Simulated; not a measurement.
# CH₄Al₂O₂: a spread of methods and bases, part 2 of 2

Gaussian basis; the settings change from run to run.

## Step 6: B3LYP5/aug-cc-pVTZ

Options: atoms shaken by 0.03 Å.

The input, in.yaml:

```yaml
crystal:
  periodic: [false, false, false]
  atoms:
    - {symbol: O, position_ang: [1.556907, 0.055749, -1.549790]}
    - {symbol: C, position_ang: [0.738428, -0.173577, -0.479807]}
    - {symbol: Al, position_ang: [0.023677, -1.784998, 0.458995]}
    - {symbol: Al, position_ang: [-0.856584, 0.467362, 0.598687]}
    - {symbol: O, position_ang: [-1.800345, 1.915645, 0.662637]}
    - {symbol: H, position_ang: [1.489696, 1.003192, -1.751320]}
    - {symbol: H, position_ang: [1.269416, -0.036014, 0.578644]}
    - {symbol: H, position_ang: [0.189571, -3.474813, 0.242399]}
    - {symbol: H, position_ang: [-2.453413, 2.051031, 1.277296]}
basis:
  gaussian: {orbitals: aug-cc-pVTZ}
hamiltonian: {xc: {name: B3LYP5}}
output: {forces: true}
```

The run is started by

```console
> dft run in.yaml --threads 2 --pin off --events-out ev --progress --plain --max-ram 4352MiB
```

The log of the run (excerpt; [...] marks lines left out):

```text
Functional definition: B3LYP5
  name "B3LYP5"
  cite "Stephens, Devlin, Chabalowski & Frisch, J. Phys. Chem. 98, 11623 (1994) doi:10.1021/j100096a001"
  cite "Becke, Phys. Rev. A 38, 3098 (1988) doi:10.1103/PhysRevA.38.3098"
  cite "Lee, Yang & Parr, Phys. Rev. B 37, 785 (1988) doi:10.1103/PhysRevB.37.785"
  cite "Vosko, Wilk & Nusair, Can. J. Phys. 58, 1200 (1980) doi:10.1139/p80-159"
[...]
1601 factors; their error is unknown
[...]
mean field -18387.80216956 eV, -675.7392660314 hartree, gradient 5.3e-5 eV, S^2 0.000000; 0 other end points of the search recorded, 0 dependent functions left out
[...]
reference -18387.80249353 eV, -675.7392779370 hartree; 26, 26 occupied and 304, 304 virtual orbitals, 1601 factors
Total energy: -18387.80249353 eV, -675.7392779370 hartree
Atom 0 at     1.556907     0.055749    -1.549790 Å, force     0.186532     0.777024    -0.473521 eV/Å
Atom 1 at     0.738428    -0.173577    -0.479807 Å, force    -0.906101    -0.356783     1.645354 eV/Å
Atom 2 at     0.023677    -1.784998     0.458995 Å, force     0.368954    -1.373318    -0.477381 eV/Å
Atom 3 at    -0.856584     0.467362     0.598687 Å, force     0.195468     0.537250    -0.323460 eV/Å
Atom 4 at    -1.800345     1.915645     0.662637 Å, force     2.548335    -0.935756    -2.154584 eV/Å
Atom 5 at     1.489696     1.003192    -1.751320 Å, force     0.265403    -0.397672    -0.175384 eV/Å
Atom 6 at     1.269416    -0.036014     0.578644 Å, force    -0.130015     0.048876    -0.442496 eV/Å
Atom 7 at     0.189571    -3.474813     0.242399 Å, force    -0.150916     1.121714     0.226765 eV/Å
Atom 8 at    -2.453413     2.051031     1.277296 Å, force    -2.377661     0.578666     2.174707 eV/Å
Dipole moment:    -0.216824     0.189115     0.259858 e Å
```

It took 15 s on 2 threads of Arm Neoverse V2, shared host; peak memory 1.3 GiB.

Largest force 3.466 eV/Å, dipole 1.86 D.

## Step 7: revPBE/x2c-TZVPPall

This run has unrestricted orbitals, a point charge of -1.00 e beside it, high accuracy.

The input, in.yaml:

```yaml
crystal:
  periodic: [false, false, false]
  atoms:
    - {symbol: O, position_ang: [1.527582, 0.050460, -1.527278]}
    - {symbol: C, position_ang: [0.698913, -0.190410, -0.447816]}
    - {symbol: Al, position_ang: [0.017767, -1.829193, 0.419036]}
    - {symbol: Al, position_ang: [-0.836379, 0.453489, 0.591838]}
    - {symbol: O, position_ang: [-1.753724, 1.880716, 0.624395]}
    - {symbol: H, position_ang: [1.490201, 0.984252, -1.750974]}
    - {symbol: H, position_ang: [1.234935, -0.051436, 0.581934]}
    - {symbol: H, position_ang: [0.174766, -3.408544, 0.256709]}
    - {symbol: H, position_ang: [-2.465559, 2.064366, 1.235055]}
basis:
  gaussian: {orbitals: x2c-TZVPPall, point_charges: [{charge: -1.00, position_ang: [4.258, -0.376, -0.172]}]}
magnetization: {spin_polarized: true, initial_magnetization: 0}
hamiltonian: {xc: {name: revPBE}}
accuracy: high
```

Launched as before.

The log of the run:

```text
Functional definition: revPBE
  name "revPBE"
  cite "Zhang & Yang, Phys. Rev. Lett. 80, 890 (1998) doi:10.1103/PhysRevLett.80.890"
  cite "Perdew, Burke & Ernzerhof, Phys. Rev. Lett. 77, 3865 (1996) doi:10.1103/PhysRevLett.77.3865"
  parameter kappa = 1.245
  parameter beta = 0.06672455060314922
  exchange = pbe_x(kappa = kappa, mu = beta*pi^2/3)
  correlation = pbe_c(beta = beta)
3976 factors; integrals over basis functions are off by at most 3.7e-8 eV
mean field evaluation 1: about -18396.9614 eV, gradient 6.8e1 eV
mean field evaluation 2: about -18192.7340 eV, gradient 1.9e2 eV
mean field evaluation 4: about -18412.3070 eV, gradient 2.8e1 eV
mean field evaluation 8: about -18415.2300 eV, gradient 8.0e-1 eV
mean field evaluation 16: about -18415.2330 eV, gradient 1.9e-4 eV
mean field -18415.23298072 eV, -676.7473297481 hartree, gradient 8.4e-8 eV, S^2 0.000000; 0 other end points of the search recorded, 0 dependent functions left out
reference -18415.23298622 eV, -676.7473299505 hartree; 26, 26 occupied and 207, 207 virtual orbitals, 3976 factors
Total energy: -18415.23298622 eV, -676.7473299505 hartree
Relativity: scalar
```

Wall time 21 s (2 threads of Arm Neoverse V2, shared host); peak memory 1.3 GiB.

⟨S²⟩ 0.000.

## Step 8: PBEsol/6-31++G**

Set apart from the defaults: D3(BJ) dispersion.

Changes to in.yaml since step 7:

```diff
@@ -13,5 +13,4 @@
 basis:
-  gaussian: {orbitals: x2c-TZVPPall, point_charges: [{charge: -1.00, position_ang: [4.258, -0.376, -0.172]}]}
-magnetization: {spin_polarized: true, initial_magnetization: 0}
-hamiltonian: {xc: {name: revPBE}}
-accuracy: high
+  gaussian: {orbitals: "6-31++G**"}
+hamiltonian: {xc: {name: PBEsol}, dispersion: d3bj}
+output: {forces: true}
```

The command is unchanged.

The log of the run (excerpt; [...] marks lines left out):

```text
Functional definition: PBEsol
  name "PBEsol"
  cite "Perdew et al., Phys. Rev. Lett. 100, 136406 (2008) doi:10.1103/PhysRevLett.100.136406"
  cite "Perdew, Burke & Ernzerhof, Phys. Rev. Lett. 77, 3865 (1996) doi:10.1103/PhysRevLett.77.3865"
  parent pbesol
[...]
1200 factors; their error is unknown
[...]
mean field -18331.34973206 eV, -673.6646772180 hartree, gradient 6.4e-5 eV, S^2 0.000000; 0 other end points of the search recorded, 0 dependent functions left out
[...]
reference -18331.34982039 eV, -673.6646804642 hartree; 26, 26 occupied and 101, 101 virtual orbitals, 1200 factors
Total energy: -18331.42320614 eV, -673.6673773405 hartree
Atom 0 at     1.527582     0.050460    -1.527278 Å, force     0.200096    -0.723831    -0.044288 eV/Å
Atom 1 at     0.698913    -0.190410    -0.447816 Å, force     0.013362     0.108792    -0.298046 eV/Å
Atom 2 at     0.017767    -1.829193     0.419036 Å, force    -0.043979    -0.098511     0.174683 eV/Å
Atom 3 at    -0.836379     0.453489     0.591838 Å, force     0.215533    -0.521000     0.159441 eV/Å
Atom 4 at    -1.753724     1.880716     0.624395 Å, force     0.137132     0.519647    -0.498848 eV/Å
Atom 5 at     1.490201     0.984252    -1.750974 Å, force    -0.022215     0.758493    -0.211622 eV/Å
Atom 6 at     1.234935    -0.051436     0.581934 Å, force     0.094225     0.018485     0.270952 eV/Å
Atom 7 at     0.174766    -3.408544     0.256709 Å, force     0.015726    -0.263179    -0.059188 eV/Å
Atom 8 at    -2.465559     2.064366     1.235055 Å, force    -0.609880     0.201104     0.506916 eV/Å
Dipole moment:    -0.204696     0.189649     0.199663 e Å
```

Run time: 2.6 s. Hardware: 2 threads of Arm Neoverse V2, shared host.

Largest force 0.818 eV/Å, dipole 1.65 D.

## Step 9: PBE0-DH/6-31++G**

This run has a grid of angular degree 47, high accuracy.

Changes to in.yaml since step 8:

```diff
@@ -13,4 +13,4 @@
 basis:
-  gaussian: {orbitals: "6-31++G**"}
-hamiltonian: {xc: {name: PBEsol}, dispersion: d3bj}
-output: {forces: true}
+  gaussian: {orbitals: "6-31++G**", final_grid: {core_spheres: 20, valence_spheres: 16, degree: 47}}
+hamiltonian: {xc: {name: PBE0-DH}}
+accuracy: high
```

The command is unchanged.

The log of the run (excerpt; [...] marks lines left out):

```text
Functional definition: PBE0-DH
  name "PBE0-DH"
  cite "Brémond & Adamo, J. Chem. Phys. 135, 024106 (2011) doi:10.1063/1.3604569"
  cite "Perdew, Burke & Ernzerhof, Phys. Rev. Lett. 77, 3865 (1996) doi:10.1103/PhysRevLett.77.3865"
[...]
2517 factors; integrals over basis functions are off by at most 1.3e-8 eV
[...]
mean field -18372.40168524 eV, -675.1733086714 hartree, gradient 8.0e-8 eV, S^2 0.000000; 0 other end points of the search recorded, 0 dependent functions left out
13 core orbitals not correlated: weight in the atoms' cores, before any rotation towards them, 1.000 or more for the frozen orbitals, at most 0.000 for the correlated occupied ones
reference -18372.40168861 eV, -675.1733087952 hartree; 13, 13 occupied and 101, 101 virtual orbitals, 2517 factors
second order -21.71280228 eV of doubles, -0.00000000 eV of singles
Total energy: -18375.11578889 eV, -675.2730501410 hartree
```

It took 9.5 s on 2 threads of Arm Neoverse V2, shared host; peak memory 0.54 GiB.

## Step 10: PBE/aug-cc-pVDZ

Set apart from the defaults: coordinates scaled by 1.25.

The input, in.yaml:

```yaml
crystal:
  periodic: [false, false, false]
  atoms:
    - {symbol: O, position_ang: [1.909478, 0.063075, -1.909097]}
    - {symbol: C, position_ang: [0.873641, -0.238012, -0.559770]}
    - {symbol: Al, position_ang: [0.022209, -2.286491, 0.523796]}
    - {symbol: Al, position_ang: [-1.045474, 0.566861, 0.739797]}
    - {symbol: O, position_ang: [-2.192156, 2.350895, 0.780493]}
    - {symbol: H, position_ang: [1.862751, 1.230314, -2.188717]}
    - {symbol: H, position_ang: [1.543668, -0.064295, 0.727417]}
    - {symbol: H, position_ang: [0.218457, -4.260680, 0.320886]}
    - {symbol: H, position_ang: [-3.081949, 2.580458, 1.543819]}
basis:
  gaussian: {orbitals: aug-cc-pVDZ}
hamiltonian: {xc: {name: PBE}}
```

Launched as before.

The log of the run:

```text
Functional definition: PBE
  name "PBE"
  cite "Perdew, Burke & Ernzerhof, Phys. Rev. Lett. 77, 3865 (1996) doi:10.1103/PhysRevLett.77.3865"
  parent pbe
  parameter kappa = 0.804
  parameter beta = 0.06672455060314922
  exchange = pbe_x(kappa = kappa, mu = beta*pi^2/3)
  correlation = pbe_c(beta = beta)
1468 factors; their error is unknown
mean field evaluation 1: about -18346.5907 eV, gradient 1.0e2 eV
mean field evaluation 2: about -17878.9634 eV, gradient 2.9e2 eV
mean field evaluation 4: about -18357.5159 eV, gradient 7.6e1 eV
mean field evaluation 8: about -18370.7003 eV, gradient 1.0e1 eV
mean field evaluation 16: about -18371.3018 eV, gradient 6.0e-2 eV
mean field -18371.30184790 eV, -675.1328903948 hartree, gradient 7.4e-5 eV, S^2 0.000000; 0 other end points of the search recorded, 0 dependent functions left out
reference -18371.30192541 eV, -675.1328932431 hartree; 26, 26 occupied and 133, 133 virtual orbitals, 1468 factors
Total energy: -18371.30192541 eV, -675.1328932431 hartree
```

It took 3.3 s on 2 threads of Arm Neoverse V2, shared host.

## Step 11: The runs in one table

| level | charge | multiplicity | geometry | functions | energy (eV) | time |
| --- | --- | --- | --- | --- | --- | --- |
| HSE06/def2-TZVPP | 0 | 3 | relaxed | 233 | -18377.531 | 16 s |
| rPW86-PBE/cc-pVTZ | 0 | 1 | relaxed | 214 | -18416.646 | 8 s |
| r2SCAN/STO-3G | 0 | 1 | shaken | 37 | -18146.363 | 1.6 s |
| r2SCANh/def2-TZVP | 0 | 1 | relaxed | 191 | -18387.628 | 7.5 s |
| B3LYP5/aug-cc-pVTZ | 0 | 1 | shaken | 330 | -18387.802 | 15 s |
| revPBE/x2c-TZVPPall | 0 | 1 | relaxed, point charge | 233 | -18415.233 | 21 s |
| PBEsol/6-31++G** | 0 | 1 | relaxed | 127 | -18331.423 | 2.6 s |
| PBE0-DH/6-31++G** | 0 | 1 | relaxed | 127 | -18375.116 | 9.5 s |
| PBE/aug-cc-pVDZ | 0 | 1 | scaled | 159 | -18371.302 | 3.3 s |

## Step 12: What came out

This closing draws on all 2 parts.

| quantity | value |
| --- | --- |
| runs | 9 |
| quickest | r2SCAN/STO-3G, 1.6 s |
| slowest | revPBE/x2c-TZVPPall, 21 s |
| spread of total energies, same state and geometry | 85.2 eV |
| dipole, same state and geometry | 1.59 to 1.70 D |

In words: Run time spans a factor of 14, from r2SCAN/STO-3G to revPBE/x2c-TZVPPall. The jobs differ in tasks and options as well as level. The totals spread over 85 eV; they can't be compared across methods or bases. At the PBE0-D4/def2-TZVP geometry and in the same state, runs without warnings or point charges leave forces up to 0.82 eV/Å (PBEsol/6-31++G**), against 25.1 eV/Å where the atoms were moved. At that geometry and state the dipole changes by 7 % between the lowest and highest value.
